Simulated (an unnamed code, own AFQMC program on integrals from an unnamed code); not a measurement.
# AlGe+ (singlet): AFQMC on the coupled-cluster ladder, cc-pVDZ

How near does AFQMC come to the top of the ladder for AlGe+ (singlet)?

Computed with the unnamed code, Gaussian basis, and an in-house AFQMC program on its integrals; all values are calculated. Level: cc-pVDZ, frozen cores.

To be run: Full CI; PBE (unrestricted); r2SCAN (unrestricted); PBE0 (unrestricted); B3LYP (unrestricted); wB97M-V (unrestricted); B2PLYP (unrestricted); CCSD(T) on RHF; Full CI; CCSDT(Q) on RHF; CCSDTQ on RHF; CCSD(T) on RHF; CCSD(T) on RHF; PBE (unrestricted); r2SCAN (unrestricted); PBE0 (unrestricted); B3LYP (unrestricted); wB97M-V (unrestricted); B2PLYP (unrestricted); Phaseless AFQMC, CISD trial on RHF; Phaseless AFQMC, single-determinant trial on RHF; Free-projection AFQMC, CISD trial on RHF; UHF; CCSD(T) on UHF; Full CI in the symmetry of the determinant; CCSDT(Q) on UHF; CCSDTQ on UHF; Phaseless AFQMC, single-determinant trial on UHF; Free-projection AFQMC, CISD trial on UHF.

2 further runs of the same task are left out: 2 that didn't finish.

**1. What is computed**

The geometry is a PBE0/def2-TZVP stationary point (not a proven minimum). No spin-orbit coupling is included. The filled d shell of Ge may be among the frozen orbitals whatever the setting's name suggests; the logs give the count.

2 atoms, charge 1, spin multiplicity 1.

Atoms are counted from 1 here; the program's logs count them from 0.

No contacts short enough for the rule that draws bonds.

As a file:

| atom | x (Å) | y (Å) | z (Å) |
| --- | --- | --- | --- |
| Ge1 | 0.0000 | 0.0000 | 0.0000 |
| Al2 | 0.0000 | 0.0000 | 3.1299 |

**2. Full CI**

in.yaml reads:

```yaml
crystal:
  periodic: [false, false, false]
  atoms:
    - {symbol: Ge, position_ang: [0.000000, 0.000000, 0.000000]}
    - {symbol: Al, position_ang: [0.000000, 0.000000, 3.129900]}
basis:
  gaussian: {orbitals: cc-pVDZ}
total_charge: 1
correlation: {method: fci, electrons: outside_noble_gas}
```

The run is started by

```bash
dft run in.yaml --threads 1 --pin off --events-out ev --progress --plain --max-ram 1843MiB
```

Standard output, cut to the lines that bear on the results:

```text
Functional definition: HF
  name "HF"
  cite "Fock, Z. Phys. 61, 126 (1930) doi:10.1007/BF01340294"
  parent pbe
[...]
847 factors; integrals over basis functions are off by at most 1.3e-7 eV
[...]
mean field -63047.28889137 eV, -2316.9451317707 hartree, gradient 8.2e-6 eV, S^2 0.000000; 10 other end points of the search recorded, 0 dependent functions left out; unrestricted orbitals would lower it
19 core orbitals not correlated: weight in the atoms' cores, before any rotation towards them, 1.000 or more for the frozen orbitals, at most 0.000 for the correlated occupied ones
reference -63047.28889137 eV, -2316.9451317707 hartree; 3, 3 occupied and 23, 23 virtual orbitals, 847 factors
state -63050.60772460 eV, -2317.0670966420 hartree
Total energy: -63050.60772460 eV, -2317.0670966420 hartree
```

Wall time 11 s (1 thread of Arm Neoverse V2, shared host).

From the report: 1,690,944 determinants, symmetry A1.

**3. PBE (unrestricted)**

in.yaml: that of step 2 with these lines changed.

```diff
@@ -8,2 +8,4 @@
 total_charge: 1
-correlation: {method: fci, electrons: outside_noble_gas}
+magnetization: {spin_polarized: true, initial_magnetization: 0}
+hamiltonian: {xc: {name: PBE}}
+output: {orbitals: {seedname: orbitals}}
```

Launched as before.

Standard output, cut to the lines that bear on the results:

```text
Functional definition: PBE
  name "PBE"
  cite "Perdew, Burke & Ernzerhof, Phys. Rev. Lett. 77, 3865 (1996) doi:10.1103/PhysRevLett.77.3865"
  parent pbe
[...]
511 factors; integrals over basis functions are off by at most 9.9e-4 eV
[...]
mean field -63092.60474891 eV, -2318.6104588191 hartree, gradient 3.7e-6 eV, S^2 0.900882; 19 other end points of the search recorded, 0 dependent functions left out
reference -63092.60478010 eV, -2318.6104599651 hartree; 22, 22 occupied and 23, 23 virtual orbitals, 511 factors
Total energy: -63092.60478010 eV, -2318.6104599651 hartree
```

It took 11 s on 1 thread of Arm Neoverse V2, shared host.

From the report: ⟨S²⟩ of the determinant 0.901 (pure singlet: 0.00). The determinant is far from a pure spin state, so its energy mixes those of several spin states (harmless only where they are near-degenerate, as at dissociation).

**4. r2SCAN (unrestricted)**

in.yaml: that of step 3 with these lines changed.

```diff
@@ -9,3 +9,2 @@
 magnetization: {spin_polarized: true, initial_magnetization: 0}
-hamiltonian: {xc: {name: PBE}}
-output: {orbitals: {seedname: orbitals}}
+hamiltonian: {xc: {name: r2SCAN}}
```

Same command.

Standard output, cut to the lines that bear on the results:

```text
Functional definition: r2SCAN
  name "r2SCAN"
  cite "Furness, Kaplan, Ning, Perdew & Sun, J. Phys. Chem. Lett. 11, 8208 (2020) doi:10.1021/acs.jpclett.0c02405"
  cite "Furness, Kaplan, Ning, Perdew & Sun, J. Phys. Chem. Lett. 11, 9248 (2020) doi:10.1021/acs.jpclett.0c03077"
  parent r2scan
[...]
511 factors; integrals over basis functions are off by at most 9.9e-4 eV
[...]
mean field -63103.44889979 eV, -2319.0089740133 hartree, gradient 3.9e-6 eV, S^2 0.974796; 22 other end points of the search recorded, 0 dependent functions left out
reference -63103.44891241 eV, -2319.0089744770 hartree; 22, 22 occupied and 23, 23 virtual orbitals, 511 factors
Total energy: -63103.44891241 eV, -2319.0089744770 hartree
```

Wall time 32 s (1 thread of Arm Neoverse V2, shared host).

From the report: ⟨S²⟩ of the determinant 0.975 (pure singlet: 0.00). The determinant is far from a pure spin state, so its energy mixes those of several spin states (harmless only where they are near-degenerate, as at dissociation).

**5. PBE0 (unrestricted)**

in.yaml: that of step 4 with these lines changed.

```diff
@@ -9,2 +9,3 @@
 magnetization: {spin_polarized: true, initial_magnetization: 0}
-hamiltonian: {xc: {name: r2SCAN}}
+hamiltonian: {xc: {name: PBE0}}
+output: {orbitals: {seedname: orbitals}}
```

The command is unchanged.

Standard output, cut to the lines that bear on the results:

```text
Functional definition: PBE0
  name "PBE0"
  cite "Adamo & Barone, J. Chem. Phys. 110, 6158 (1999) doi:10.1063/1.478522"
  cite "Perdew, Burke & Ernzerhof, Phys. Rev. Lett. 77, 3865 (1996) doi:10.1103/PhysRevLett.77.3865"
  parent pbe
[...]
511 factors; integrals over basis functions are off by at most 9.9e-4 eV
[...]
mean field -63094.54972083 eV, -2318.6819352187 hartree, gradient 3.4e-6 eV, S^2 0.900835; 9 other end points of the search recorded, 0 dependent functions left out
reference -63094.54974428 eV, -2318.6819360804 hartree; 22, 22 occupied and 23, 23 virtual orbitals, 511 factors
Total energy: -63094.54974428 eV, -2318.6819360804 hartree
```

Run time: 7.5 s. Hardware: 1 thread of Arm Neoverse V2, shared host.

From the report: ⟨S²⟩ of the determinant 0.901 (pure singlet: 0.00). The determinant is far from a pure spin state, so its energy mixes those of several spin states (harmless only where they are near-degenerate, as at dissociation).

**6. B3LYP (unrestricted)**

in.yaml: that of step 5 with these lines changed.

```diff
@@ -9,3 +9,2 @@
 magnetization: {spin_polarized: true, initial_magnetization: 0}
-hamiltonian: {xc: {name: PBE0}}
-output: {orbitals: {seedname: orbitals}}
+hamiltonian: {xc: {name: B3LYP}}
```

Same command.

Standard output, cut to the lines that bear on the results:

```text
Functional definition: B3LYP
  name "B3LYP"
  cite "Stephens, Devlin, Chabalowski & Frisch, J. Phys. Chem. 98, 11623 (1994) doi:10.1021/j100096a001"
  cite "Becke, Phys. Rev. A 38, 3098 (1988) doi:10.1103/PhysRevA.38.3098"
  cite "Lee, Yang & Parr, Phys. Rev. B 37, 785 (1988) doi:10.1103/PhysRevB.37.785"
  cite "Vosko, Wilk & Nusair, Can. J. Phys. 58, 1200 (1980) doi:10.1139/p80-159"
[...]
511 factors; integrals over basis functions are off by at most 9.9e-4 eV
[...]
mean field -63106.76533936 eV, -2319.1308509196 hartree, gradient 4.1e-6 eV, S^2 0.885154; 16 other end points of the search recorded, 0 dependent functions left out
reference -63106.76553294 eV, -2319.1308580335 hartree; 22, 22 occupied and 23, 23 virtual orbitals, 511 factors
Total energy: -63106.76553294 eV, -2319.1308580335 hartree
```

Run time: 11 s. Hardware: 1 thread of Arm Neoverse V2, shared host.

From the report: ⟨S²⟩ of the determinant 0.885 (pure singlet: 0.00). The determinant is far from a pure spin state, so its energy mixes those of several spin states (harmless only where they are near-degenerate, as at dissociation).

**7. wB97M-V (unrestricted)**

in.yaml: that of step 6 with these lines changed.

```diff
@@ -9,2 +9,3 @@
 magnetization: {spin_polarized: true, initial_magnetization: 0}
-hamiltonian: {xc: {name: B3LYP}}
+hamiltonian: {xc: {name: wB97M-V}}
+output: {orbitals: {seedname: orbitals}}
```

Launched as before.

Standard output, cut to the lines that bear on the results:

```text
Functional definition: wB97M-V
  name "wB97M-V"
  cite "Mardirossian & Head-Gordon, J. Chem. Phys. 144, 214110 (2016) doi:10.1063/1.4952647"
  cite "Becke, J. Chem. Phys. 107, 8554 (1997) doi:10.1063/1.475007"
  cite "Vydrov & Van Voorhis, J. Chem. Phys. 133, 244103 (2010) doi:10.1063/1.3521275"
  # Of w^i u^j: cxij and so on, Table III.
[...]
  gx(w, u) = 1 - cx + cx01*u + cx10*w
[...]
511 factors; integrals over basis functions are off by at most 9.9e-4 eV
146 factors; integrals over basis functions are off by at most 1.2e-5 eV
[...]
mean field -63101.62243008 eV, -2318.9418524896 hartree, gradient 9.9e-6 eV, S^2 0.864029; 8 other end points of the search recorded, 0 dependent functions left out
reference -63101.62246438 eV, -2318.9418537501 hartree; 22, 22 occupied and 23, 23 virtual orbitals, 511 factors
Total energy: -63101.62246438 eV, -2318.9418537501 hartree
```

Wall time 16 s (1 thread of Arm Neoverse V2, shared host).

From the report: ⟨S²⟩ of the determinant 0.864 (pure singlet: 0.00). The determinant is far from a pure spin state, so its energy mixes those of several spin states (harmless only where they are near-degenerate, as at dissociation).

**8. B2PLYP (unrestricted)**

in.yaml: that of step 7 with these lines changed.

```diff
@@ -9,3 +9,3 @@
 magnetization: {spin_polarized: true, initial_magnetization: 0}
-hamiltonian: {xc: {name: wB97M-V}}
-output: {orbitals: {seedname: orbitals}}
+hamiltonian: {xc: {name: B2PLYP}}
+correlation: {electrons: outside_noble_gas}
```

The command is unchanged.

Standard output, cut to the lines that bear on the results:

```text
Functional definition: B2PLYP
  name "B2PLYP"
  cite "Grimme, J. Chem. Phys. 124, 034108 (2006) doi:10.1063/1.2148954"
  cite "Becke, Phys. Rev. A 38, 3098 (1988) doi:10.1103/PhysRevA.38.3098"
  cite "Lee, Yang & Parr, Phys. Rev. B 37, 785 (1988) doi:10.1103/PhysRevB.37.785"
[...]
511 factors; integrals over basis functions are off by at most 9.9e-4 eV
[...]
mean field -63089.77560853 eV, -2318.5064898277 hartree, gradient 3.1e-8 eV, S^2 1.027405; 9 other end points of the search recorded, 0 dependent functions left out
19 core orbitals not correlated: weight in the atoms' cores, before any rotation towards them, 1.000 or more for the frozen orbitals, at most 0.000 for the correlated occupied ones
reference -63089.77573082 eV, -2318.5064943216 hartree; 3, 3 occupied and 23, 23 virtual orbitals, 511 factors
second order -2.44313730 eV of doubles, -0.00000000 eV of singles
Total energy: -63090.43537789 eV, -2318.5307359043 hartree
```

It took 9 s on 1 thread of Arm Neoverse V2, shared host.

From the report: ⟨S²⟩ of the determinant 1.027 (pure singlet: 0.00). The determinant is far from a pure spin state, so its energy mixes those of several spin states (harmless only where they are near-degenerate, as at dissociation).

**9. CCSD(T) on RHF**

in.yaml reads:

```yaml
crystal:
  periodic: [false, false, false]
  atoms:
    - {symbol: Ge, position_ang: [0.000000, 0.000000, 0.000000]}
    - {symbol: Al, position_ang: [0.000000, 0.000000, 3.129900]}
basis:
  gaussian: {orbitals: cc-pVDZ}
total_charge: 1
magnetization: {spin_polarized: false}
correlation: {method: ccsd_t, electrons: outside_noble_gas, hamiltonian_folder: ham}
```

Same command.

Standard output, cut to the lines that bear on the results:

```text
Functional definition: HF
  name "HF"
  cite "Fock, Z. Phys. 61, 126 (1930) doi:10.1007/BF01340294"
  parent pbe
[...]
511 factors; integrals over basis functions are off by at most 9.9e-4 eV
[...]
mean field -63047.28889101 eV, -2316.9451317574 hartree, gradient 1.9e-6 eV, S^2 0.000000; 10 other end points of the search recorded, 0 dependent functions left out; unrestricted orbitals would lower it
[...]
reference -63047.28889101 eV, -2316.9451317574 hartree; 3, 3 occupied and 23, 23 virtual orbitals, 511 factors
second order -2.23824734 eV of doubles, -0.00000000 eV of singles
cycle   1  -3.19766140 eV  change    3.3e-4 eV  update   2.8e-3
[...]
cycle   9  -3.19930139 eV  change    2.8e-6 eV  update   2.2e-6
perturbative correction -0.07841559 eV, -0.0028817198 hartree
Total energy: -63050.56660800 eV, -2317.0655856348 hartree
```

Run time: 1.5 s. Hardware: 1 thread of Arm Neoverse V2, shared host.

From the report: correlation -3.2777 eV; T1 0.015; largest double amplitude 0.12.

This run also writes the integrals to the folder ham.

**10. Full CI**

in.yaml reads:

```yaml
hamiltonian:
  integrals:
    folder: ../ham
correlation: {method: fci}
```

Same command.

Standard output:

```text
Functional definition: HF
  name "HF"
  cite "Fock, Z. Phys. 61, 126 (1930) doi:10.1007/BF01340294"
  parent pbe
  exchange = exact_x
  correlation = 0
reference -63047.28889101 eV, -2316.9451317574 hartree; 3, 3 occupied and 23, 23 virtual orbitals, 511 factors
state -63050.60771369 eV, -2317.0670962414 hartree
Total energy: -63050.60771369 eV, -2317.0670962414 hartree
```

Wall time 9.5 s (1 thread of Arm Neoverse V2, shared host).

From the report: 1,690,944 determinants.

**11. CCSDT(Q) on RHF**

in.yaml reads:

```yaml
crystal:
  periodic: [false, false, false]
  atoms:
    - {symbol: Ge, position_ang: [0.000000, 0.000000, 0.000000]}
    - {symbol: Al, position_ang: [0.000000, 0.000000, 3.129900]}
basis:
  gaussian: {orbitals: cc-pVDZ}
total_charge: 1
magnetization: {spin_polarized: false}
correlation: {method: ccsdt_q, electrons: outside_noble_gas}
```

Launched as before.

Standard output, cut to the lines that bear on the results:

```text
Functional definition: HF
  name "HF"
  cite "Fock, Z. Phys. 61, 126 (1930) doi:10.1007/BF01340294"
  parent pbe
[...]
847 factors; integrals over basis functions are off by at most 1.3e-7 eV
[...]
mean field -63047.28889137 eV, -2316.9451317707 hartree, gradient 8.2e-6 eV, S^2 0.000000; 10 other end points of the search recorded, 0 dependent functions left out; unrestricted orbitals would lower it
[...]
reference -63047.28889137 eV, -2316.9451317707 hartree; 3, 3 occupied and 23, 23 virtual orbitals, 847 factors
second order -2.23827781 eV of doubles, -0.00000000 eV of singles
cycle   1  -2.83030824 eV  change   -5.9e-1 eV  update   9.2e-2
[...]
cycle  20  -3.30371575 eV  change   -4.0e-8 eV  update   2.8e-7
perturbative correction -0.01001387 eV, -0.0003680031 hartree
Total energy: -63050.60262100 eV, -2317.0669090884 hartree
```

Wall time 2.2 s (1 thread of Arm Neoverse V2, shared host).

From the report: correlation -3.3137 eV; T1 0.016; largest double amplitude 0.16.

**12. CCSDTQ on RHF**

in.yaml: that of step 11 with these lines changed.

```diff
@@ -9,2 +9,2 @@
 magnetization: {spin_polarized: false}
-correlation: {method: ccsdt_q, electrons: outside_noble_gas}
+correlation: {method: ccsdtq, electrons: outside_noble_gas}
```

Launched as before.

Standard output, cut to the lines that bear on the results:

```text
Functional definition: HF
  name "HF"
  cite "Fock, Z. Phys. 61, 126 (1930) doi:10.1007/BF01340294"
  parent pbe
[...]
847 factors; integrals over basis functions are off by at most 1.3e-7 eV
[...]
mean field -63047.28889137 eV, -2316.9451317707 hartree, gradient 8.2e-6 eV, S^2 0.000000; 10 other end points of the search recorded, 0 dependent functions left out; unrestricted orbitals would lower it
[...]
reference -63047.28889137 eV, -2316.9451317707 hartree; 3, 3 occupied and 23, 23 virtual orbitals, 847 factors
second order -2.23827781 eV of doubles, -0.00000000 eV of singles
cycle   1  -2.83030824 eV  change   -5.9e-1 eV  update   9.2e-2
[...]
cycle  21  -3.31822578 eV  change   -2.5e-7 eV  update   5.9e-7
Total energy: -63050.60711715 eV, -2317.0670743188 hartree
```

Run time: 9 s. Hardware: 1 thread of Arm Neoverse V2, shared host.

From the report: correlation -3.3182 eV; T1 0.016; largest double amplitude 0.17.

**13. CCSD(T) on RHF**

in.yaml reads:

```yaml
crystal:
  periodic: [false, false, false]
  atoms:
    - {symbol: Ge, position_ang: [0.000000, 0.000000, 0.000000]}
    - {symbol: Al, position_ang: [0.000000, 0.000000, 3.129900]}
basis:
  gaussian: {orbitals: def2-TZVPP}
total_charge: 1
magnetization: {spin_polarized: false}
correlation: {method: ccsd_t, electrons: outside_noble_gas}
```

Same command.

Standard output, cut to the lines that bear on the results:

```text
Functional definition: HF
  name "HF"
  cite "Fock, Z. Phys. 61, 126 (1930) doi:10.1007/BF01340294"
  parent pbe
[...]
582 factors; integrals over basis functions are off by at most 7.5e-4 eV
[...]
mean field -63048.16056426 eV, -2316.9771651585 hartree, gradient 1.2e-6 eV, S^2 0.000000; 12 other end points of the search recorded, 0 dependent functions left out; unrestricted orbitals would lower it
[...]
reference -63048.16056426 eV, -2316.9771651585 hartree; 3, 3 occupied and 68, 68 virtual orbitals, 582 factors
second order -2.69471130 eV of doubles, -0.00000000 eV of singles
cycle   1  -3.57912987 eV  change   -2.3e-4 eV  update   2.7e-3
[...]
cycle   9  -3.58089777 eV  change    1.5e-6 eV  update   3.9e-6
perturbative correction -0.11422373 eV, -0.0041976448 hartree
Total energy: -63051.85568576 eV, -2317.1129583690 hartree
```

It took 5.5 s on 1 thread of Arm Neoverse V2, shared host.

From the report: correlation -3.6951 eV; T1 0.014; largest double amplitude 0.12.

**14. CCSD(T) on RHF**

in.yaml: that of step 13 with these lines changed.

```diff
@@ -6,3 +6,3 @@
 basis:
-  gaussian: {orbitals: def2-TZVPP}
+  gaussian: {orbitals: "def2-QZVPP.json"}
 total_charge: 1
```

The command is unchanged.

Standard output, cut to the lines that bear on the results:

```text
Functional definition: HF
  name "HF"
  cite "Fock, Z. Phys. 61, 126 (1930) doi:10.1007/BF01340294"
  parent pbe
[...]
1024 factors; integrals over basis functions are off by at most 8.8e-4 eV
[...]
mean field -63049.45906017 eV, -2317.0248840029 hartree, gradient 1.2e-6 eV, S^2 0.000000; 12 other end points of the search recorded, 0 dependent functions left out; unrestricted orbitals would lower it
[...]
reference -63049.45906017 eV, -2317.0248840029 hartree; 3, 3 occupied and 137, 137 virtual orbitals, 1024 factors
second order -2.90328830 eV of doubles, -0.00000000 eV of singles
cycle   1  -3.72296343 eV  change   -1.2e-4 eV  update   3.0e-3
[...]
cycle   9  -3.72483977 eV  change    1.2e-6 eV  update   2.2e-6
perturbative correction -0.12713128 eV, -0.0046719885 hartree
Total energy: -63053.31103122 eV, -2317.1664413280 hartree
```

Run time: 32 s. Hardware: 1 thread of Arm Neoverse V2, shared host; peak memory 0.95 GiB.

From the report: correlation -3.8520 eV; T1 0.014; largest double amplitude 0.11.

(Continued in part 2 of 3.)
